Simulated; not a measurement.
# ZrCd: ab initio molecular dynamics, part 2 of 3

Aim: for ZrCd, run short molecular dynamics at set temperatures.

DFT PBEsol, scalar-relativistic, plane waves, PAW. Earlier steps stand in the parts before.

### Step 8. Molecular dynamics, 900 K

33 steps of 3 fs with a Langevin thermostat, velocities drawn for 900 K, at 1.02 times the reference volume. The positions go on from an earlier stage's last frame.

input.yaml

```yaml
crystal:
  lattice:
    - [-3.1020176528, 6.2040353056, 0.0]
    - [-6.2040353056, -3.1020176528, 0.0]
    - [0.0, 0.0, 8.9207271358]
  atoms:
    - { symbol: Zr, position: [0.4128560965, 0.3107224723, 0.871321445] }
    - { symbol: Zr, position: [0.8050133118, 0.0899318269, 0.8745039474] }
    - { symbol: Zr, position: [0.2027357368, 0.9147462018, 0.8674626536] }
    - { symbol: Zr, position: [0.610628924, 0.6967345467, 0.8551521052] }
    - { symbol: Zr, position: [1.0108750018, 0.5009506782, 0.8696401801] }
    - { symbol: Zr, position: [0.710220437, 0.4146100433, 0.1315642257] }
    - { symbol: Zr, position: [0.0924362427, 0.2048520127, 0.1204593508] }
    - { symbol: Zr, position: [0.4942313471, 0.0228746312, 0.1383588832] }
    - { symbol: Zr, position: [0.8991681099, 0.802204516, 0.1306743234] }
    - { symbol: Zr, position: [0.3039189971, 0.6120502199, 0.1215347919] }
    - { symbol: Cd, position: [0.3880509333, 0.3268956925, 0.3923117286] }
    - { symbol: Cd, position: [0.7820116319, 0.1057284721, 0.3725406818] }
    - { symbol: Cd, position: [0.2140443109, 0.9044782097, 0.3680162762] }
    - { symbol: Cd, position: [0.5989819723, 0.7023643802, 0.3834420597] }
    - { symbol: Cd, position: [0.9826332747, 0.5097687866, 0.3764641288] }
    - { symbol: Cd, position: [0.2949231336, 0.5990357615, 0.6150524497] }
    - { symbol: Cd, position: [0.6979480655, 0.3756741279, 0.607930859] }
    - { symbol: Cd, position: [0.0858984927, 0.1940766817, 0.6181225263] }
    - { symbol: Cd, position: [0.4970946299, -0.0119767206, 0.6233300114] }
    - { symbol: Cd, position: [0.905855732, 0.8020983854, 0.6062339099] }
basis:
  ecutwfc: 420
kpoints:
  mp_grid: { grid: [4, 4, 2], shift: [0.5, 0.5, 0.5] }
hamiltonian:
  xc: pbesol
scf:
  occupations: { method: fermi_dirac, width: 0.0776 }
  lower_state_search: "off"
  convergence: { dr2_threshold: 1.0e-07 }
output:
  forces: true
  stress: true
md:
  timestep: 3.0
  n_steps: 33
  ensemble: nvt_langevin
  temperature: 900.0
  initial_velocities: maxwell_boltzmann
  seed: 12331
  friction: 0.02
```

The run is started by

```sh
dft run input.yaml --threads 4 --pin off --max-ram 9216MiB --backend cpu --events-out ev --progress --plain --runs-dir out
```

The log of the run, cut to the lines that bear on the results:

```text
Warning: md: disabling space-group detection — thermal motion breaks the input geometry's symmetry, so no spatial operation reduces the k-mesh or symmetrises the density; time reversal is kept, so that k and −k are solved as one point where they differ and the mesh holds both, and exact [...]
Warning: output.stress: scf.convergence.dr2_threshold = 1e-7 eV (the SCF's general default) is looser than the 2e-9 eV advised for a printed stress (1e-10 eV for each atom of the cell: 20). What an SCF threshold leaves in a stress goes as its square root, and in the free energy as the [...]
Warning: RAYON_NUM_THREADS=4 ignored (pool sized by the plan → 4); use --threads N
[...]
Pseudopotentials: kind: paw
[...]
--- Forces (eV/Å), atoms counted from 1 ---
  atom   1  Zr    -0.01956886    -0.30939089     0.09331234
  atom   2  Zr    -0.70310561     0.44638461     0.58184895
  atom   3  Zr     0.96854333     0.51366314    -0.46457636
  atom   4  Zr     0.05599893    -1.09932771    -0.35896850
  atom   5  Zr    -0.19481251     0.03427747    -0.25587072
  atom   6  Zr     0.79179651     0.06911731    -0.00167828
  atom   7  Zr    -0.42503978    -0.01081304    -0.43412116
  atom   8  Zr     0.72359105    -0.06792261     0.33205413
[...]
--- Stress (GPa, compression-positive) ---
        0.306746       0.414385       0.132473
        0.414385       0.837938       0.247186
        0.132473       0.247186       0.309480
  P = ⅓ Tr σ = 0.4847 GPa (4.847 kbar)
--- MD trajectory: 33 steps, t = 0.0 → 99.0 fs ---
  final state: T = 806.4 K   F+E_penalty+E_count = -123127.82033717 eV   E_kin = 2.084808 eV
```

It took 10 min on 4 threads of Intel Xeon Platinum 8488C (Sapphire Rapids), shared host; peak memory 2.9 GiB.

### Step 9. Traces and frames

Step by step (energy changes from step 0; pressure with its kinetic part):

| time (fs) | T (K) | potential (meV/atom) | pressure (GPa) |
| --- | --- | --- | --- |
| 0.0 | 855 | 0.0 | -0.7 |
| 3.0 | 820 | 1.0 | -0.7 |
| 6.0 | 697 | 2.3 | -0.8 |
| 9.0 | 746 | 3.8 | -0.8 |
| 12.0 | 871 | 6.0 | -0.7 |
| 15.0 | 901 | 8.9 | -0.7 |
| 18.0 | 846 | 12.1 | -0.7 |
| 21.0 | 890 | 15.3 | -0.6 |
| 24.0 | 733 | 18.5 | -0.7 |
| 27.0 | 808 | 20.8 | -0.6 |
| 30.0 | 887 | 22.9 | -0.5 |
| 33.0 | 1042 | 25.9 | -0.4 |
| 36.0 | 1028 | 29.7 | -0.3 |
| 39.0 | 793 | 33.6 | -0.4 |
| 42.0 | 835 | 36.8 | -0.3 |
| 45.0 | 766 | 39.9 | -0.3 |
| 48.0 | 843 | 43.0 | -0.2 |
| 51.0 | 718 | 46.3 | -0.2 |
| 54.0 | 666 | 49.2 | -0.1 |
| 57.0 | 726 | 52.3 | 0.0 |
| 60.0 | 664 | 55.5 | 0.1 |
| 63.0 | 667 | 58.8 | 0.2 |
| 66.0 | 632 | 61.9 | 0.3 |
| 69.0 | 694 | 63.9 | 0.4 |
| 72.0 | 765 | 65.3 | 0.5 |
| 75.0 | 714 | 67.0 | 0.6 |
| 78.0 | 686 | 68.8 | 0.6 |
| 81.0 | 668 | 70.5 | 0.7 |
| 84.0 | 638 | 72.4 | 0.8 |
| 87.0 | 685 | 74.0 | 0.9 |
| 90.0 | 683 | 74.6 | 0.9 |
| 93.0 | 707 | 74.3 | 0.9 |
| 96.0 | 718 | 74.5 | 0.9 |
| 99.0 | 806 | 75.5 | 1.0 |

Positions and forces at chosen times:

```xyz
20
Lattice="-3.102 6.204 0.000 -6.204 -3.102 0.000 0.000 0.000 8.921" Properties=species:S:1:pos:R:3:forces:R:3 pbc="T T T" time_fs=66.0 T_K=632
Zr   -3.138    1.556    7.739   -0.351    0.453    0.770
Zr   -2.980    4.695    7.635   -0.374    0.085    0.471
Zr   -6.368   -1.500    7.819    0.777   -0.216   -0.056
Zr   -6.200    1.716    7.698   -0.491   -0.945    0.303
Zr   -6.065    4.736    7.800   -0.599   -0.369   -0.110
Zr   -4.896    3.029    1.143    1.383    0.337   -0.115
Zr   -1.651   -0.008    1.301    0.140    0.062   -1.358
Zr   -1.829    3.101    1.059    0.666    0.483    0.474
Zr   -7.720    3.230    1.183   -0.833   -0.887   -0.108
Zr   -4.828   -0.180    1.075    0.436    1.317    0.105
Cd   -3.207    1.491    3.577   -0.080    0.156   -0.989
Cd   -3.157    4.802    3.431   -0.129   -0.588   -0.251
Cd   -6.487   -1.398    3.319    0.806   -0.507   -0.054
Cd   -6.036    1.471    3.306   -0.810   -0.023    0.404
Cd   -6.125    4.738    3.485   -0.406   -0.267   -0.019
Cd   -4.561    0.004    5.688   -0.810   -0.442   -0.428
Cd   -4.621    3.067    5.544   -0.078    0.490   -0.193
Cd   -1.638    0.157    5.624    0.686   -0.880   -0.471
Cd   -1.533    2.945    5.385   -0.007    1.256    0.719
Cd   -7.718    3.008    5.183    0.075    0.486    0.906
20
Lattice="-3.102 6.204 0.000 -6.204 -3.102 0.000 0.000 0.000 8.921" Properties=species:S:1:pos:R:3:forces:R:3 pbc="T T T" time_fs=99.0 T_K=806
Zr   -3.263    1.650    7.831   -0.020   -0.309    0.093
Zr   -2.969    4.624    7.564   -0.703    0.446    0.582
Zr   -6.440   -1.607    7.912    0.969    0.514   -0.465
Zr   -6.289    1.726    7.832    0.056   -1.099   -0.359
Zr   -6.155    4.724    7.817   -0.195    0.034   -0.256
Zr   -4.829    3.108    1.149    0.792    0.069   -0.002
Zr   -1.569    0.006    1.184   -0.425   -0.011   -0.434
Zr   -1.830    3.190    1.107    0.724   -0.068    0.332
Zr   -7.731    3.163    1.198   -0.603   -0.292    0.163
Zr   -4.933   -0.198    1.086    0.976    1.011    0.220
Cd   -3.078    1.515    3.500   -0.961    0.002   -0.774
Cd   -3.158    4.843    3.541   -0.275   -0.726   -0.576
Cd   -6.493   -1.456    3.359    1.171   -0.316   -0.387
Cd   -5.947    1.460    3.259   -0.838    0.049    0.771
Cd   -6.082    4.837    3.464   -0.526   -0.404    0.042
Cd   -4.651   -0.062    5.718   -0.437    0.017   -0.410
Cd   -4.719    3.097    5.543   -0.018    0.117   -0.219
Cd   -1.547    0.246    5.682   -0.152   -1.697   -0.306
Cd   -1.587    2.857    5.366    0.044    2.127    1.082
Cd   -7.712    3.021    5.198    0.422    0.537    0.901
```

Pair distribution functions g(r) over the second half, up to half the cell's height:

| r (Å) | Cd-Cd | Cd-Zr | Zr-Zr |
| --- | --- | --- | --- |
| 2.55 | 0.0 | 0.0 | 0.0 |
| 2.65 | 1.3 | 0.0 | 0.0 |
| 2.75 | 1.6 | 0.0 | 0.3 |
| 2.85 | 3.6 | 0.3 | 1.4 |
| 2.95 | 4.6 | 1.9 | 2.4 |
| 3.05 | 7.0 | 3.0 | 6.8 |
| 3.15 | 5.8 | 4.1 | 7.9 |
| 3.25 | 2.5 | 2.3 | 4.9 |
| 3.35 | 2.3 | 1.0 | 2.3 |

### Step 10. The last frame on a finer mesh

input.yaml

```yaml
crystal:
  lattice:
    - [-3.1020176528, 6.2040353056, 0.0]
    - [-6.2040353056, -3.1020176528, 0.0]
    - [0.0, 0.0, 8.9207271358]
  atoms:
    - { symbol: Zr, position: [0.4231153579, 0.3144261595, 0.877868626] }
    - { symbol: Zr, position: [0.7877572844, 0.0847110986, 0.8478612761] }
    - { symbol: Zr, position: [0.2080588078, 0.9340661341, 0.8869634446] }
    - { symbol: Zr, position: [0.6280275724, 0.6997149639, 0.8779851664] }
    - { symbol: Zr, position: [0.0059221392, 0.4890685479, 0.8762436631] }
    - { symbol: Zr, position: [0.7121221205, 0.4222378308, 0.1288233444] }
    - { symbol: Zr, position: [0.1018983346, 0.2019956547, 0.1326917614] }
    - { symbol: Zr, position: [0.5292898327, 0.0303162719, 0.1240419669] }
    - { symbol: Zr, position: [0.9063542019, 0.792888735, 0.1342448195] }
    - { symbol: Zr, position: [0.2925506995, 0.6489045638, 0.1216978507] }
    - { symbol: Cd, position: [0.3938847583, 0.2992590684, 0.3923115819] }
    - { symbol: Cd, position: [0.8281655269, 0.0949500099, 0.3969172041] }
    - { symbol: Cd, position: [0.2308058991, 0.9310997184, 0.3765371083] }
    - { symbol: Cd, position: [0.5717541226, 0.6727166221, 0.3652901904] }
    - { symbol: Cd, position: [0.0158738631, 0.4724501483, 0.3883169428] }
    - { symbol: Cd, position: [0.2918755827, 0.6037669651, 0.6410210616] }
    - { symbol: Cd, position: [0.7036328583, 0.408875894, 0.6213123779] }
    - { symbol: Cd, position: [0.1313938314, 0.1835933403, 0.6368919372] }
    - { symbol: Cd, position: [0.4707160341, 0.0204420804, 0.6015301876] }
    - { symbol: Cd, position: [0.8868587382, 0.799705333, 0.5827437362] }
basis:
  ecutwfc: 420
kpoints:
  mp_grid: { grid: [6, 6, 4] }
hamiltonian:
  xc: pbesol
scf:
  occupations: { method: fermi_dirac, width: 0.0776 }
output:
  forces: true
  stress: true
  eigenvalues: true
  populations: true
```

The run is started by

```sh
dft run input.yaml --threads 4 --pin off --max-ram 9216MiB --backend cpu --events-out ev --progress --plain --runs-dir out
```

The log of the run, cut to the lines that bear on the results:

```text
Warning: RAYON_NUM_THREADS=4 ignored (pool sized by the plan → 4); use --threads N
[...]
Pseudopotentials: kind: paw
Pseudopotential: Zr, paw, valence charge 12, recommended cutoff 420 eV (normal), Zr.paw
Pseudopotential: Cd, paw, valence charge 20, recommended cutoff 420 eV (normal), Cd.paw
Functional definition: PBEsol
[...]
Crystal: 20 atoms, lattice volume = 429.199 Å³
[...]
     0     Zr     12.2449
     1     Zr     12.2382
     2     Zr     12.1987
     3     Zr     12.2097
     4     Zr     12.1898
     5     Zr     12.2358
     6     Zr     12.2354
     7     Zr     12.1816
     8     Zr     12.2182
     9     Zr     12.2182
    10     Cd     19.2547
    11     Cd     19.2465
    12     Cd     19.2137
    13     Cd     19.2329
    14     Cd     19.2482
    15     Cd     19.2404
    16     Cd     19.2333
    17     Cd     19.1991
    18     Cd     19.2463
    19     Cd     19.2779
  spilling = 0.016990 (of n_electrons = 320.000000)
```

It took 2.3 min on 4 threads of Intel Xeon Platinum 8488C (Sapphire Rapids), shared host; peak memory 4.5 GiB.

Site by site:

| atom | Löwdin electrons |
| --- | --- |
| Zr1 | 12.24 |
| Zr2 | 12.24 |
| Zr3 | 12.20 |
| Zr4 | 12.21 |
| Zr5 | 12.19 |
| Zr6 | 12.24 |
| Zr7 | 12.24 |
| Zr8 | 12.18 |
| Zr9 | 12.22 |
| Zr10 | 12.22 |
| Cd11 | 19.25 |
| Cd12 | 19.25 |
| Cd13 | 19.21 |
| Cd14 | 19.23 |
| Cd15 | 19.25 |
| Cd16 | 19.24 |
| Cd17 | 19.23 |
| Cd18 | 19.20 |
| Cd19 | 19.25 |
| Cd20 | 19.28 |

The Löwdin counts miss 5.44 of the 320 electrons, which the atomic orbitals do not span, so they are no charges.

Against the trajectory's mesh the free energy moves by -2.3 meV/atom and the forces by up to 0.055 eV/Å.

### Step 11. The perfect supercell under the smearing of the next run

input.yaml

```yaml
crystal:
  lattice:
    - [-3.0816090511, 6.1632181022, 0.0]
    - [-6.1632181022, -3.0816090511, 0.0]
    - [0.0, 0.0, 8.8620364424]
  atoms:
    - { symbol: Zr, position: [0.4, 0.3, 0.8718466173] }
    - { symbol: Zr, position: [0.8, 0.1, 0.8718466173] }
    - { symbol: Zr, position: [0.2, 0.9, 0.8718466173] }
    - { symbol: Zr, position: [0.6, 0.7, 0.8718466173] }
    - { symbol: Zr, position: [1.0, 0.5, 0.8718466173] }
    - { symbol: Zr, position: [0.7, 0.4, 0.1281533827] }
    - { symbol: Zr, position: [0.1, 0.2, 0.1281533827] }
    - { symbol: Zr, position: [0.5, 0.0, 0.1281533827] }
    - { symbol: Zr, position: [0.9, 0.8, 0.1281533827] }
    - { symbol: Zr, position: [0.3, 0.6, 0.1281533827] }
    - { symbol: Cd, position: [0.4, 0.3, 0.3820392325] }
    - { symbol: Cd, position: [0.8, 0.1, 0.3820392325] }
    - { symbol: Cd, position: [0.2, 0.9, 0.3820392325] }
    - { symbol: Cd, position: [0.6, 0.7, 0.3820392325] }
    - { symbol: Cd, position: [1.0, 0.5, 0.3820392325] }
    - { symbol: Cd, position: [0.3, 0.6, 0.6179607675] }
    - { symbol: Cd, position: [0.7, 0.4, 0.6179607675] }
    - { symbol: Cd, position: [0.1, 0.2, 0.6179607675] }
    - { symbol: Cd, position: [0.5, 0.0, 0.6179607675] }
    - { symbol: Cd, position: [0.9, 0.8, 0.6179607675] }
basis:
  ecutwfc: 420
kpoints:
  mp_grid: { grid: [4, 4, 2], shift: [0.5, 0.5, 0.5] }
hamiltonian:
  xc: pbesol
scf:
  occupations: { method: fermi_dirac, width: 0.2585 }
output:
  forces: true
  stress: true
  eigenvalues: true
```

The run is started by

```sh
dft run input.yaml --threads 4 --pin off --max-ram 9216MiB --backend cpu --events-out ev --progress --plain --runs-dir out
```

The log of the run, cut to the lines that bear on the results:

```text
[...]
SCF converged after 7 iterations
Free energy (F): -123131.446402 eV
[...]
E sigma→0 (E₀):  -123129.808066 eV
Entropy (-TS):   -3.276671 eV (-163.834 meV/atom)
Fermi energy:    15.159954 eV
[...]
--- Forces (eV/Å), atoms counted from 1 ---
  atom   1  Zr     0.00000000    -0.00000000    -0.13924953
  atom   2  Zr     0.00000000    -0.00000000    -0.13924953
[...]
  atom   5  Zr    -0.00000000    -0.00000000    -0.13924953
  atom   6  Zr    -0.00000000    -0.00000000     0.13924953
  atom   7  Zr     0.00000000     0.00000000     0.13924953
  atom   8  Zr     0.00000000     0.00000000     0.13924953
[...]
--- Stress (GPa, compression-positive) ---
        0.681911       0.000000      -0.000000
       -0.000000       0.681911       0.000000
       -0.000000      -0.000000       0.870291
  P = ⅓ Tr σ = 0.7447 GPa (7.447 kbar)
--- Band table (eV) ---
[...]
```

It took 3 s on 4 threads of Intel Xeon Platinum 8488C (Sapphire Rapids), shared host; peak memory 1.7 GiB.

### Step 12. Dynamics at 3000 K

41 steps of 3 fs with a Langevin thermostat, velocities drawn for 3000 K, at 1.06 times the reference volume. The positions go on from an earlier stage's last frame.

input.yaml

```yaml
crystal:
  lattice:
    - [-3.1420481022, 6.2840962044, 0.0]
    - [-6.2840962044, -3.1420481022, 0.0]
    - [0.0, 0.0, 9.0358459894]
  atoms:
    - { symbol: Zr, position: [0.4231153579, 0.3144261595, 0.877868626] }
    - { symbol: Zr, position: [0.7877572844, 0.0847110986, 0.8478612761] }
    - { symbol: Zr, position: [0.2080588078, 0.9340661341, 0.8869634446] }
    - { symbol: Zr, position: [0.6280275724, 0.6997149639, 0.8779851664] }
    - { symbol: Zr, position: [1.0059221392, 0.4890685479, 0.8762436631] }
    - { symbol: Zr, position: [0.7121221205, 0.4222378308, 0.1288233444] }
    - { symbol: Zr, position: [0.1018983346, 0.2019956547, 0.1326917614] }
    - { symbol: Zr, position: [0.5292898327, 0.0303162719, 0.1240419669] }
    - { symbol: Zr, position: [0.9063542019, 0.792888735, 0.1342448195] }
    - { symbol: Zr, position: [0.2925506995, 0.6489045638, 0.1216978507] }
    - { symbol: Cd, position: [0.3938847583, 0.2992590684, 0.3923115819] }
    - { symbol: Cd, position: [0.8281655269, 0.0949500099, 0.3969172041] }
    - { symbol: Cd, position: [0.2308058991, 0.9310997184, 0.3765371083] }
    - { symbol: Cd, position: [0.5717541226, 0.6727166221, 0.3652901904] }
    - { symbol: Cd, position: [1.0158738631, 0.4724501483, 0.3883169428] }
    - { symbol: Cd, position: [0.2918755827, 0.6037669651, 0.6410210616] }
    - { symbol: Cd, position: [0.7036328583, 0.408875894, 0.6213123779] }
    - { symbol: Cd, position: [0.1313938314, 0.1835933403, 0.6368919372] }
    - { symbol: Cd, position: [0.4707160341, 0.0204420804, 0.6015301876] }
    - { symbol: Cd, position: [0.8868587382, 0.799705333, 0.5827437362] }
basis:
  ecutwfc: 420
kpoints:
  mp_grid: { grid: [4, 4, 2], shift: [0.5, 0.5, 0.5] }
hamiltonian:
  xc: pbesol
scf:
  occupations: { method: fermi_dirac, width: 0.2585 }
  lower_state_search: "off"
  convergence: { dr2_threshold: 1.0e-07 }
output:
  forces: true
  stress: true
md:
  timestep: 3.0
  n_steps: 41
  ensemble: nvt_langevin
  temperature: 3000.0
  initial_velocities: maxwell_boltzmann
  seed: 12332
  friction: 0.02
```

The run is started by

```sh
dft run input.yaml --threads 4 --pin off --max-ram 9216MiB --backend cpu --events-out ev --progress --plain --runs-dir out
```

The log of the run, cut to the lines that bear on the results:

```text
Warning: md: disabling space-group detection — thermal motion breaks the input geometry's symmetry, so no spatial operation reduces the k-mesh or symmetrises the density; time reversal is kept, so that k and −k are solved as one point where they differ and the mesh holds both, and exact [...]
Warning: output.stress: scf.convergence.dr2_threshold = 1e-7 eV (the SCF's general default) is looser than the 2e-9 eV advised for a printed stress (1e-10 eV for each atom of the cell: 20). What an SCF threshold leaves in a stress goes as its square root, and in the free energy as the [...]
Warning: RAYON_NUM_THREADS=4 ignored (pool sized by the plan → 4); use --threads N
[...]
Bands: 204, of which v1, the nominal top of the filled ones, is band 160 counted from 1 (159 counted from 0)
Symmetry: 1 space group operations
k-points: 16 of 32 (time reversal used)
[...]
SCF iter   1: F=—  HF=-123129.343873 eV  |F-HF|=—  |Δ(HF+E_count)|=         —  Δρ=5.92e-3  dr2=2.21e-1  ethr=1.77e-3  ⟨swp⟩=4.6  Hψ=9804  notcnv=0
[...]
md step     0: t =     0.00 fs  T =  2850.0 K  F+E_penalty+E_count = -123129.30101010 eV  E_kin = 7.367820 eV  P_inst = -0.3062 GPa  (8 SCF iters)
[...]
md step     1: t =     3.00 fs  T =  3084.0 K  F+E_penalty+E_count = -123129.25142326 eV  E_kin = 7.972827 eV  P_inst = -0.1688 GPa  (7 SCF iters)
[...]
SCF iter   2: F=—  HF=-123129.154310 eV  |F-HF|=—  |Δ(HF+E_count)|=   8.43e-3  Δρ=1.28e-3  dr2=2.94e-2  ethr=2.79e-5  ⟨swp⟩=1.0  Hψ=3264  notcnv=0
```

### Step 13. The log goes on: dynamics (nvt_langevin) at 3000 K, volume x 1.06

Output, continued, cut to the lines that bear on the results:

```text
SCF iter   3: F=—  HF=-123129.150140 eV  |F-HF|=—  |Δ(HF+E_count)|=   4.17e-3  Δρ=2.09e-4  dr2=4.15e-4  ethr=9.17e-6  ⟨swp⟩=2.0  Hψ=3454  notcnv=0
[...]
md step     2: t =     6.00 fs  T =  2411.7 K  F+E_penalty+E_count = -123129.15079388 eV  E_kin = 6.234668 eV  P_inst = -0.5305 GPa  (7 SCF iters)
[...]
  atom   7  Zr    -0.48636838    -0.27442858     1.91610515
  atom   8  Zr     1.12997432     1.20099179    -1.77498297
[...]
--- Stress (GPa, compression-positive) ---
        0.514277       0.322363      -1.520379
        0.322363       0.776134       0.009241
       -1.520379       0.009241       1.479723
  P = ⅓ Tr σ = 0.9234 GPa (9.234 kbar)
--- MD trajectory: 41 steps, t = 0.0 → 123.0 fs ---
  final state: T = 3518.9 K   F+E_penalty+E_count = -123126.18475913 eV   E_kin = 9.097123 eV
```

It took 14 min on 4 threads of Intel Xeon Platinum 8488C (Sapphire Rapids), shared host; peak memory 3.2 GiB.

[end of part 2 of 3]
